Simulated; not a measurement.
# SiO2: lattice vibrations and screening, part 3 of 4

Aim: for SiO2, relax to small forces and stress, compute the phonons at Γ and, if it has a gap, its response to an electric field and read the electric field gradients at the nuclei.

DFT PBE, scalar-relativistic, plane waves, PAW. The steps go on from the part before.

## 4. Phonons at the zone centre

File input.yaml:

```yaml
crystal:
  lattice:
    - [-4.5049452481, 4.5049452481, 2.6362185291]
    - [4.5049452481, -4.5049452481, 2.6362185291]
    - [4.5049452481, 4.5049452481, -2.6362185291]
  atoms:
    - { symbol: Si, position: [0.176922428, 0.176922428, 0.353844856] }
    - { symbol: Si, position: [0.823077572, 0.176922428, 0.0] }
    - { symbol: Si, position: [0.176922428, 0.823077572, 0.0] }
    - { symbol: Si, position: [0.823077572, 0.823077572, 0.646155144] }
    - { symbol: O, position: [0.5, 0.5, 0.5] }
    - { symbol: O, position: [0.0, 0.5, 0.0] }
    - { symbol: O, position: [0.5, 0.0, 0.0] }
    - { symbol: O, position: [0.0, 0.0, 0.5] }
    - { symbol: O, position: [0.0, 0.2094614965, 0.2094614965] }
    - { symbol: O, position: [0.7905385035, 0.0, 0.7905385035] }
    - { symbol: O, position: [0.2094614965, 0.0, 0.2094614965] }
    - { symbol: O, position: [0.0, 0.7905385035, 0.7905385035] }
basis:
  ecutwfc: 420
kpoints:
  mp_grid: { grid: [6, 6, 6] }
hamiltonian:
  xc: pbe
scf:
  occupations: { method: fixed }
output:
  eigenvalues: true
phonons:
  method: dfpt
  dielectric: true
  rigid_motions: translations
```

Command:

```console
$ dft run input.yaml --threads 4 --pin off --max-ram 12288MiB --backend cpu --events-out ev --progress --plain --runs-dir out
```

Output:

```text
Warning: RAYON_NUM_THREADS=4 ignored (pool sized by the plan → 4); use --threads N
Engine: dft, aarch64-unknown-linux-gnu
Pseudopotentials: kind: paw
Pseudopotential: Si, paw, valence charge 4, recommended cutoff 420 eV (normal), Si.paw
Pseudopotential: O, paw, valence charge 6, recommended cutoff 420 eV (normal), O.paw
Functional definition: PBE
  parameter kappa = 0.804
  parameter beta = 0.06672455060314922
  exchange = pbe_x(kappa = kappa, mu = beta*pi^2/3)
  correlation = pbe_c(beta = beta)
Crystal: 12 atoms, lattice volume = 214.003 Å³
Basis set: ecut = 420 eV, 4173 PW (Γ), exchange–correlation on 96×96×96 points (8 copies of the dense FFT grid, shifted against one another)
Bands: 44, of which v1, the nominal top of the filled ones, is band 32 counted from 1 (31 counted from 0)
Symmetry: 16 space group operations
k-points: 112 of 216 (irreducible under 1 space group operation, time reversal used)
Non-local potential: Si, projectors of the file, l = 0: 2, l = 1: 2, l = 2: 2
Non-local potential: O, projectors of the file, l = 0: 2, l = 1: 2, l = 2: 1
PAW form: soft (Blöchl's): semilocal exchange-correlation on the pseudo side does not see the compensation charge
PAW one-centre angular grid: Si, 110 points (default); XC on 64 Gauss nodes
PAW one-centre angular grid: O, 110 points (default); XC on 64 Gauss nodes
Initial density: superposition of atomic densities (neutral atoms: chi_scale 0, normalization atom), corrected by the library's trained network
Initial wavefunctions: pseudopotential atomic-orbital guess
Functional: x = pbe(κ = 0.804, μ = 0.2195149727645171), c = pbe(β = 0.06672455060314922)
SCF iter   1: F=—  HF=-7096.259326 eV  |F-HF|=—  |Δ(HF+E_count)|=         —  Δρ=1.60e-3  dr2=4.07e-3  ethr=1.77e-3  ⟨swp⟩=4.6  Hψ=20923  notcnv=0  defer=1089
preconditioner: auto → Resta (q_TF=auto, 2.231 Å⁻¹)  ε∞=2.6  [insulator: Δε(μ)=5.322 eV  Ē_g=16.275 eV  n_scr=44 (ndim 8)  ℏωp=20.3 eV  f_vac=0.345  ε∞_Penn≈2.6]
SCF iter   2: F=—  HF=-7096.260955 eV  |F-HF|=—  |Δ(HF+E_count)|=   1.63e-3  Δρ=5.11e-4  dr2=2.47e-4  ethr=6.36e-6  ⟨swp⟩=3.1  Hψ=8962  notcnv=0  defer=1119
SCF iter   3: F=—  HF=-7096.261300 eV  |F-HF|=—  |Δ(HF+E_count)|=   3.45e-4  Δρ=2.48e-4  dr2=8.73e-5  ethr=3.86e-7  ⟨swp⟩=2.3  Hψ=7302  notcnv=0  defer=1119
SCF iter   4: F=—  HF=-7096.261394 eV  |F-HF|=—  |Δ(HF+E_count)|=   9.45e-5  Δρ=2.57e-5  dr2=2.40e-6  ethr=1.36e-7  ⟨swp⟩=2.0  Hψ=7191  notcnv=0  defer=1119
SCF iter   5: F=—  HF=-7096.261409 eV  |F-HF|=—  |Δ(HF+E_count)|=   1.46e-5  Δρ=6.87e-6  dr2=1.44e-7  ethr=3.75e-9  ⟨swp⟩=2.0  Hψ=6258  notcnv=0  defer=1094
SCF iter   6: F=—  HF=-7096.261408 eV  |F-HF|=—  |Δ(HF+E_count)|=   2.10e-7  Δρ=3.17e-6  dr2=1.71e-8  ethr=2.25e-10  ⟨swp⟩=2.0  Hψ=7097  notcnv=0  defer=1096
SCF iter   7: F=—  HF=-7096.261408 eV  |F-HF|=—  |Δ(HF+E_count)|=   1.84e-9  Δρ=2.69e-6  dr2=1.13e-8  ethr=2.68e-11  ⟨swp⟩=2.0  Hψ=7836  notcnv=0  defer=1096
SCF iter   8: F=—  HF=-7096.261408 eV  |F-HF|=—  |Δ(HF+E_count)|=   3.05e-9  Δρ=6.87e-7  dr2=8.37e-10  ethr=1.77e-11  ⟨swp⟩=2.0  Hψ=6477  notcnv=0  defer=1096
SCF iter   9: F=-7096.261408 eV  HF=-7096.261408 eV  |F-HF|=3.09e-11  |Δ(HF+E_count)|=  2.78e-10  Δρ=1.21e-7  dr2=3.10e-11  ethr=1.00e-12  ⟨swp⟩=18.6  Hψ=39560  notcnv=0
SCF 1 converged in 9 iterations: F = -7096.261408 eV  dr2 = 3.10e-11
NSCF: frozen V_eff on 2 k-points
DFPT response loops at Γ: preconditioner auto → none (the input reference at scf.mixing.eps_inf says where Resta's filter doesn't serve); β = 0.50; Broyden in place of MSR1
SCF converged after 9 iterations
Free energy (F): -7096.261408 eV
Harris-Foulkes:  -7096.261408 eV  (|F-HF|=3.09e-11)
Internal energy: -7096.261408 eV  (E = F + TS)
E sigma→0 (E₀):  -7096.261408 eV
Fermi energy:    -0.187588 eV
--- Per-component energies (eV) ---
  E_band       = -459.374875
  E_kinetic    = 1607.066066
  E_local      = -5502.569952  (includes V_loc(G=0)·N_el)
  E_nonlocal   = 479.273387
  E_hartree    = 2104.679046
  E_xc         = -814.814227
  E_vxc        = -945.495268  (∫ρ·V_xc dr)
  E_paw        = -3325.551279  (= ΣΔE_a)
  E_vpaw       = -307.028089  (= ΣTr[D̂ρ^β])
  E_aug_tail   = 0.020893  (compensation charges beyond the density's cutoff)
  E_ewald      = -1644.365343
  E_smearing   = -0.000000  (= −TS)
  E_closure    = 0.000000  (closes the sum)
  Σ components = -7096.261408   (vs F -7096.261408, Δ=0.00e0)
--- Band table (eV; the first three rows and the last of 112) ---
  k-point 0: bands = ["-19.5312", "-18.6864", "-18.1690", "-18.1690", "-17.5767", "-17.5531", "-17.5531", "-17.5521", "-9.0970", "-9.0970", "-7.5477", "-6.0937", "-5.9013", "-5.9013", "-5.5952", "-5.5678", "-3.4299", "-2.8621", "-2.8621", "-2.7184", "-2.2322", "-2.1852", "-2.1852", "-2.0902", "-2.0902", "-1.5370", "-1.5270", "-1.5270", "-0.9991", "-0.8364", "-0.2019", "-0.1889", "5.1710", "8.0820", "8.2261", "8.4375", "8.9236", "9.2603", "9.2603", "9.9178", "9.9178", "10.0809", "10.7324", "10.8936"]
  k-point 1: bands = ["-19.4972", "-18.7918", "-18.1671", "-18.0969", "-17.5715", "-17.5547", "-17.5532", "-17.5532", "-9.1949", "-9.0885", "-7.3889", "-6.0627", "-5.9477", "-5.8922", "-5.6308", "-5.5973", "-3.4252", "-2.8238", "-2.8233", "-2.7051", "-2.2906", "-2.2614", "-2.2251", "-2.1828", "-2.0396", "-1.6326", "-1.5493", "-1.3954", "-0.8576", "-0.7877", "-0.2591", "-0.2356", "5.3394", "7.9414", "8.1829", "8.4918", "8.8156", "9.2739", "9.3821", "9.8268", "9.8654", "9.9540", "10.5707", "10.9538"]
  k-point 2: bands = ["-19.4017", "-18.9893", "-18.1632", "-17.9951", "-17.5599", "-17.5591", "-17.5533", "-17.5532", "-9.3573", "-9.0715", "-7.0724", "-6.0716", "-5.9764", "-5.8656", "-5.7264", "-5.6640", "-3.4069", "-2.7319", "-2.7212", "-2.6700", "-2.4339", "-2.3625", "-2.3437", "-2.3236", "-1.9829", "-1.7527", "-1.5961", "-1.1172", "-0.6640", "-0.6534", "-0.4463", "-0.3287", "5.8005", "7.2990", "8.2613", "8.6518", "8.7912", "9.3726", "9.5239", "9.6280", "9.6809", "10.0279", "10.0716", "10.6409"]
  k-point 111: bands = ["-19.1217", "-19.1217", "-18.7194", "-17.5735", "-17.5637", "-17.5451", "-17.5451", "-17.5428", "-10.1351", "-8.0127", "-6.6918", "-6.6918", "-6.0543", "-5.8456", "-5.8456", "-5.5222", "-3.4597", "-3.0843", "-2.7644", "-2.6339", "-2.4745", "-2.4745", "-2.3787", "-1.9404", "-1.9404", "-1.6899", "-1.5790", "-1.1625", "-1.1625", "-0.3754", "-0.1876", "-0.1876", "7.2470", "7.2470", "7.3886", "7.8369", "8.4234", "8.4234", "8.8876", "9.5466", "9.5466", "10.0888", "10.2338", "11.1250"]
--- Phonons (Γ-DFPT): 7 representative perturbations + reference, on 112 of 216 k-points (Σ response iterations 28) ---
  k mesh reduced under 1 symmetry operation, with k and −k counted as one. Each operation leaves every solved perturbation unchanged. A smaller set is not considered because the run solves the response to a homogeneous field
  ASR residual: 4.988e-4 → 0.000e0 eV/Å²; symmetrization residual: 4.398e-6 eV/Å²
  ASR residual per site (eV/Å²): 2.45e-4 2.45e-4 2.45e-4 2.45e-4 9.29e-5 9.29e-5 9.29e-5 9.29e-5 4.99e-4 4.99e-4 4.99e-4 4.99e-4
  Γ frequencies (cm⁻¹): -83.58 -73.52 -57.15 0.00 0.00 0.00 90.45 242.36 267.38 267.38 271.11 271.11 308.42 316.08 316.08 323.02 343.43 405.41 405.41 410.82 425.67 529.49 661.26 661.26 740.65 740.65 746.96 748.91 1070.31 1070.31 1071.08 1091.80 1093.37 1191.07 1202.36 1202.36
  ε∞ (high-frequency dielectric tensor):
        2.041574     0.000000    -0.000000
        0.000000     2.041574     0.000000
        0.000000     0.000000     2.050327
  softest optical mode at Γ: -83.58 cm⁻¹; the repairs (sum rule, projections) moved no ω² at Γ by more than (3.42 cm⁻¹)²
  Born effective charges Z* (e; rows j = field, columns β = displacement):
    site 0:
         3.42274    0.31370   -0.00000
         0.31370    3.42274   -0.00000
         0.00000   -0.00000    3.47030
    site 1:
         3.42274   -0.31370   -0.00000
        -0.31370    3.42274   -0.00000
         0.00000   -0.00000    3.47030
    site 2:
         3.42274   -0.31370   -0.00000
        -0.31370    3.42274   -0.00000
         0.00000   -0.00000    3.47030
    site 3:
         3.42274    0.31370   -0.00000
         0.31370    3.42274   -0.00000
         0.00000   -0.00000    3.47030
    site 4:
        -1.37138   -0.47029   -0.78651
        -0.47029   -1.37138   -0.78651
        -0.75462   -0.75462   -2.49604
    site 5:
        -1.37138    0.47029   -0.78651
         0.47029   -1.37138    0.78651
        -0.75462    0.75462   -2.49604
    site 6:
        -1.37138    0.47029    0.78651
         0.47029   -1.37138   -0.78651
         0.75462   -0.75462   -2.49604
    site 7:
        -1.37138   -0.47029    0.78651
        -0.47029   -1.37138    0.78651
         0.75462    0.75462   -2.49604
    site 8:
        -1.05504    0.00000   -0.00000
         0.00000   -3.04768   -0.00000
         0.00000   -0.00000   -0.97425
    site 9:
        -3.04768    0.00000   -0.00000
         0.00000   -1.05504   -0.00000
         0.00000   -0.00000   -0.97425
    site 10:
        -3.04768    0.00000   -0.00000
         0.00000   -1.05504   -0.00000
         0.00000   -0.00000   -0.97425
    site 11:
        -1.05504    0.00000   -0.00000
         0.00000   -3.04768   -0.00000
         0.00000   -0.00000   -0.97425
  Z* charge neutrality: 1.700e-4 e pre-enforcement
  k-mesh period / interband length: 31.6 Å / 1.04 Å = 30.31 at k = (0.0000, 0.0000, 0.0000), direct gap 5.360 eV — 14 or more, which is no proof of convergence
  optical modes at Γ without the LO–TO term, one row a degenerate level:
      ω (cm⁻¹)  modes    IR ((D/Å)²/amu)
        -83.58      1             0.0052
        -73.52      1             0.0000
        -57.15      1             0.0000
         90.45      1             0.0000
        242.36      1             0.0000
        267.38      2             0.0288
        271.11      2             0.0000
        308.42      1             0.0000
        316.08      2             0.6389
        323.02      1             0.0000
        343.43      1             0.0000
        405.41      2            34.0104
        410.82      1            17.9623
        425.67      1             0.0000
        529.49      1             0.0000
        661.26      2             2.4221
        740.65      2             0.0000
        746.96      1             0.0000
        748.91      1             0.0000
       1070.31      2           131.3392
       1071.08      1             0.0000
       1091.80      1             0.0000
       1093.37      1            69.5843
       1191.07      1             0.0000
       1202.36      2             0.5753
  optical modes at Γ + LO–TO along q̂ = [1.0000, 0.0000, 0.0000]:
      ω (cm⁻¹)  modes    IR ((D/Å)²/amu)
        -83.58      1             0.0052
        -73.52      1             0.0000
        -57.15      1             0.0000
         90.45      1             0.0000
        242.36      1             0.0000
        267.38      1             0.0144
        267.44      1             0.0028
        271.11      2             0.0000
        308.42      1             0.0000
        316.08      1             0.3194
        317.02      1             0.0462
        323.02      1             0.0000
        343.43      1             0.0000
        405.41      1            17.0052
        410.82      1            17.9623
        425.67      1             0.0000
        474.55      1             8.8911
        529.49      1             0.0000
        661.26      1             1.2111
        665.12      1             0.9025
        740.65      2             0.0000
        746.96      1             0.0000
        748.91      1             0.0000
       1070.31      1            65.6696
       1071.08      1             0.0000
       1091.80      1             0.0000
       1093.37      1            69.5843
       1191.07      1             0.0000
       1198.93      1             8.3355
       1202.36      1             0.2877
       1224.64      1            66.3293
  optical modes at Γ + LO–TO along q̂ = [0.0000, 1.0000, 0.0000]:
      ω (cm⁻¹)  modes    IR ((D/Å)²/amu)
        -83.58      1             0.0052
        -73.52      1             0.0000
        -57.15      1             0.0000
         90.45      1             0.0000
        242.36      1             0.0000
        267.38      1             0.0144
        267.44      1             0.0028
        271.11      2             0.0000
        308.42      1             0.0000
        316.08      1             0.3194
        317.02      1             0.0462
        323.02      1             0.0000
        343.43      1             0.0000
        405.41      1            17.0052
        410.82      1            17.9623
        425.67      1             0.0000
        474.55      1             8.8911
        529.49      1             0.0000
        661.26      1             1.2111
        665.12      1             0.9025
        740.65      2             0.0000
        746.96      1             0.0000
        748.91      1             0.0000
       1070.31      1            65.6696
       1071.08      1             0.0000
       1091.80      1             0.0000
       1093.37      1            69.5843
       1191.07      1             0.0000
       1198.93      1             8.3355
       1202.36      1             0.2877
       1224.64      1            66.3293
  optical modes at Γ + LO–TO along q̂ = [0.0000, 0.0000, 1.0000]:
      ω (cm⁻¹)  modes    IR ((D/Å)²/amu)
        -83.50      1             0.0016
        -73.52      1             0.0000
        -57.15      1             0.0000
         90.45      1             0.0000
        242.36      1             0.0000
        267.38      2             0.0288
        271.11      2             0.0000
        308.42      1             0.0000
        316.08      2             0.6389
        323.02      1             0.0000
        343.43      1             0.0000
        405.41      2            34.0104
        425.67      1             0.0000
        483.09      1             9.6654
        529.49      1             0.0000
        661.26      2             2.4221
        740.65      2             0.0000
        746.96      1             0.0000
        748.91      1             0.0000
       1070.31      2           131.3392
       1071.08      1             0.0000
       1091.80      1             0.0000
       1191.07      1             0.0000
       1202.36      2             0.5753
       1247.56      1            77.8848
```

It took 6.7 min on 4 threads of Arm Neoverse V1, shared host; peak memory 4 GiB.

Optical levels at the zone centre, without the three acoustic modes and without the macroscopic field of LO modes (i: imaginary):

```csv
cm⁻¹,THz,modes,IR intensity ((D/Å)²/amu)
84i,2.51i,1,0.01
74i,2.20i,1,0.00
57i,1.71i,1,0.00
90,2.71,1,0.00
242,7.27,1,0.00
267,8.02,2,0.03
271,8.13,2,0.00
308,9.25,1,0.00
316,9.48,2,0.64
323,9.68,1,0.00
343,10.30,1,0.00
405,12.15,2,34.01
411,12.32,1,17.96
426,12.76,1,0.00
529,15.87,1,0.00
661,19.82,2,2.42
741,22.20,2,0.00
747,22.39,1,0.00
749,22.45,1,0.00
1070,32.09,2,131.34
1071,32.11,1,0.00
1092,32.73,1,0.00
1093,32.78,1,69.58
1191,35.71,1,0.00
1202,36.05,2,0.58
```

Born effective charges (e), diagonal parts, one row a distinct site:

```csv
atom,Z*xx,Z*yy,Z*zz,mean
Si1,3.42,3.42,3.47,3.44
O5,-1.37,-1.37,-2.50,-1.75
O9,-1.05,-3.05,-0.97,-1.69
```

(Part 3 of 4 ends here.)
